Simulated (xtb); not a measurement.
# C2HF5 (pentafluoroethane) at GFN2-xTB

Wanted: a structure relaxation of C2HF5 (pentafluoroethane). 

The calculation is run with xtb 6.7.1 later snapshot.

1 further run of the same task is left out (set aside as unsound or not needed).

**Experimental background.**

NIST CCCBDB quotes, for the gas: mean polarisability 31.2 bohr³.

The results are compared with them further down.

## (1) The molecule

C2HF5 has 8 atoms, charge 0, and is taken as a singlet. SMILES: `FC(F)C(F)(F)F`. The coordinates come from a PBE0-D4/def2-TZVP relaxation. The run starts from this shape.

Bond lengths: F1–C2 1.342 Å, C2–F3 1.342 Å, C2–C4 1.535 Å, C4–F5 1.331 Å, C4–F6 1.325 Å, C4–F7 1.331 Å, C2–H8 1.094 Å. Some angles: F1–C2–F3 109.0°, F1–C2–C4 109.0°, F3–C2–C4 109.0°, C2–C4–F5 109.6°, C2–C4–F6 111.5°, C2–C4–F7 109.6°, F5–C4–F6 108.8°, F5–C4–F7 108.5°, F6–C4–F7 108.8°, F1–C2–H8 109.7°.

## (2) A structure relaxation at GFN2-xTB

.CHRG

```
0
```

.UHF

```
0
```

geom.xyz

```xyz
8

F      1.10890    -0.55386     1.23442
C      0.19197    -0.71055     0.26713
F     -0.91027    -1.26425     0.79578
C     -0.16793     0.66654    -0.30645
F      0.91821     1.22758    -0.83328
F     -0.65415     1.47001     0.62803
F     -1.07787     0.52492    -1.26770
H      0.59113    -1.36039    -0.51792
```

Command:

```console
$ xtb geom.xyz --gfn 2 -o vtight > geom.out
```

The log of the run:

```text
* xtb version 6.7.1
[...]
          :  # basis functions                  29          :
[...]
          :  # electrons                        44          :
[...]
          :  Hamiltonian                  GFN2-xTB          :
[...]
          :  net charge                          0          :
          :  unpaired electrons                  0          :
[...]
   *** convergence criteria satisfied after 9 iterations ***
[...]
   *** GEOMETRY OPTIMIZATION CONVERGED AFTER 6 ITERATIONS ***
[...]
   *** convergence criteria satisfied after 3 iterations ***
[...]
         ::                     SUMMARY                     ::
         :::::::::::::::::::::::::::::::::::::::::::::::::::::
         :: total energy             -28.442466322233 Eh    ::
         :: gradient norm              0.000076883314 Eh/a0 ::
         :: HOMO-LUMO gap             12.711164001005 eV    ::
         ::.................................................::
         :: SCC energy               -28.525135101864 Eh    ::
         :: -> isotropic ES            0.066661500719 Eh    ::
         :: -> anisotropic ES          0.005899025182 Eh    ::
         :: -> anisotropic XC         -0.033471928775 Eh    ::
         :: -> dispersion             -0.003603373509 Eh    ::
         :: repulsion energy           0.082668779632 Eh    ::
         :: add. restraining           0.000000000000 Eh    ::
         :: total charge               0.000000000000 e     ::
         :::::::::::::::::::::::::::::::::::::::::::::::::::::
[...]
        22        2.0000           -0.5161093             -14.0440 (HOMO)
        23                         -0.0489826              -1.3329 (LUMO)
[...]
     #   Z          covCN         q      C6AA      α(0)
     1   9          0.787    -0.180    11.030     3.923
     2   6          3.467     0.292    17.916     6.359
     3   9          0.787    -0.180    11.030     3.923
     4   6          3.327     0.484    17.431     6.631
     5   9          0.791    -0.179    11.023     3.922
     6   9          0.790    -0.160    10.833     3.888
     7   9          0.791    -0.179    11.024     3.922
     8   1          0.923     0.103     1.759     2.074
[...]
     #   Z sym  total        # sym  WBO       # sym  WBO       # sym  WBO
 ---------------------------------------------------------------------------
     1   9      1.080 --     2      0.978
     2   6      3.877 --     3      0.978     1      0.978     8      0.939
                             4      0.909
     3   9      1.080 --     2      0.978
     4   6      3.867 --     6      0.983     5      0.964     7      0.964
                             2      0.909
     5   9      1.094 --     4      0.964
     6   9      1.116 --     4      0.983
     7   9      1.094 --     4      0.964
     8   1      0.989 --     2      0.939
 ---------------------------------------------------------------------------
[...]
molecular dipole:
                 x           y           z       tot (Debye)
 q only:        0.252      -0.472      -0.394
   full:        0.306      -0.555      -0.507       2.063
molecular quadrupole (traceless):
[...]
          | TOTAL ENERGY              -28.442466322233 Eh   |
          | GRADIENT NORM               0.000076883314 Eh/α |
          | HOMO-LUMO GAP              12.711164001005 eV   |
           -------------------------------------------------
[...]
```

Standard error:

```text
normal termination of xtb
```

It also wrote xtbopt.xyz:

```text
8
 energy: -28.442466322233 gnorm: 0.000076883314 xtb: 6.7.1
F            1.10750057118867       -0.57976446157564        1.24458054874827
C            0.19329824006101       -0.71824246619755        0.27345771624011
F           -0.89749374625345       -1.28523801675386        0.80891102737868
C           -0.17056127338515        0.67263229238500       -0.30425142872864
F            0.91003252785461        1.24191674683394       -0.84140792941152
F           -0.65992178520077        1.49733606216310        0.61066249417156
F           -1.07777786110210        0.54223699691907       -1.27392742169042
H            0.59491332683716       -1.37087715377405       -0.51801500670803
```

Wall time 0.045 s (1 thread of Arm Neoverse V1, shared host).

Step by step:

```csv
step,energy from the first frame kept (eV)
0,0.0000
1,-0.0115
2,-0.0126
3,-0.0127
4,-0.0127
5,-0.0127
```

After the run. Bond lengths: F1–C2 1.341 Å, C2–F3 1.341 Å, C2–C4 1.549 Å, C4–F5 1.334 Å, C4–F6 1.325 Å, C4–F7 1.334 Å, C2–H8 1.102 Å. Some angles: F1–C2–F3 108.0°, F1–C2–C4 109.7°, F3–C2–C4 109.7°, C2–C4–F5 110.1°, C2–C4–F6 112.8°, C2–C4–F7 110.1°, F5–C4–F6 108.1°, F5–C4–F7 107.4°, F6–C4–F7 108.1°, F1–C2–H8 109.4°.

## (3) Outcome

At GFN2-xTB:

| quantity | value |
| --- | --- |
| total energy at the end | -28.44247 Eh |
| dipole moment | 2.06 D |
| HOMO energy | -14.04 eV |
| LUMO energy | -1.33 eV |
| HOMO–LUMO gap | 12.71 eV |
| dispersion energy | -9.46 kJ/mol |
| mean polarisability (D4 model) | 34.6 bohr³ |

What this shows: At the final geometry: Bond lengths: F1–C2 1.341 Å, C2–F3 1.341 Å, C2–C4 1.549 Å, C4–F5 1.334 Å, C4–F6 1.325 Å, C4–F7 1.334 Å, C2–H8 1.102 Å. Some angles: F1–C2–F3 108.0°, F1–C2–C4 109.7°, F3–C2–C4 109.7°, C2–C4–F5 110.1°, C2–C4–F6 112.8°, C2–C4–F7 110.1°, F5–C4–F6 108.1°, F5–C4–F7 107.4°, F6–C4–F7 108.1°, F1–C2–H8 109.4°. The optimisation took 6 steps and changed the energy by -0.013 eV. Experiment gives 31.2 bohr³ for the mean polarisability (NIST CCCBDB), so the computed value is 3.4 bohr³ (11 %) too high.
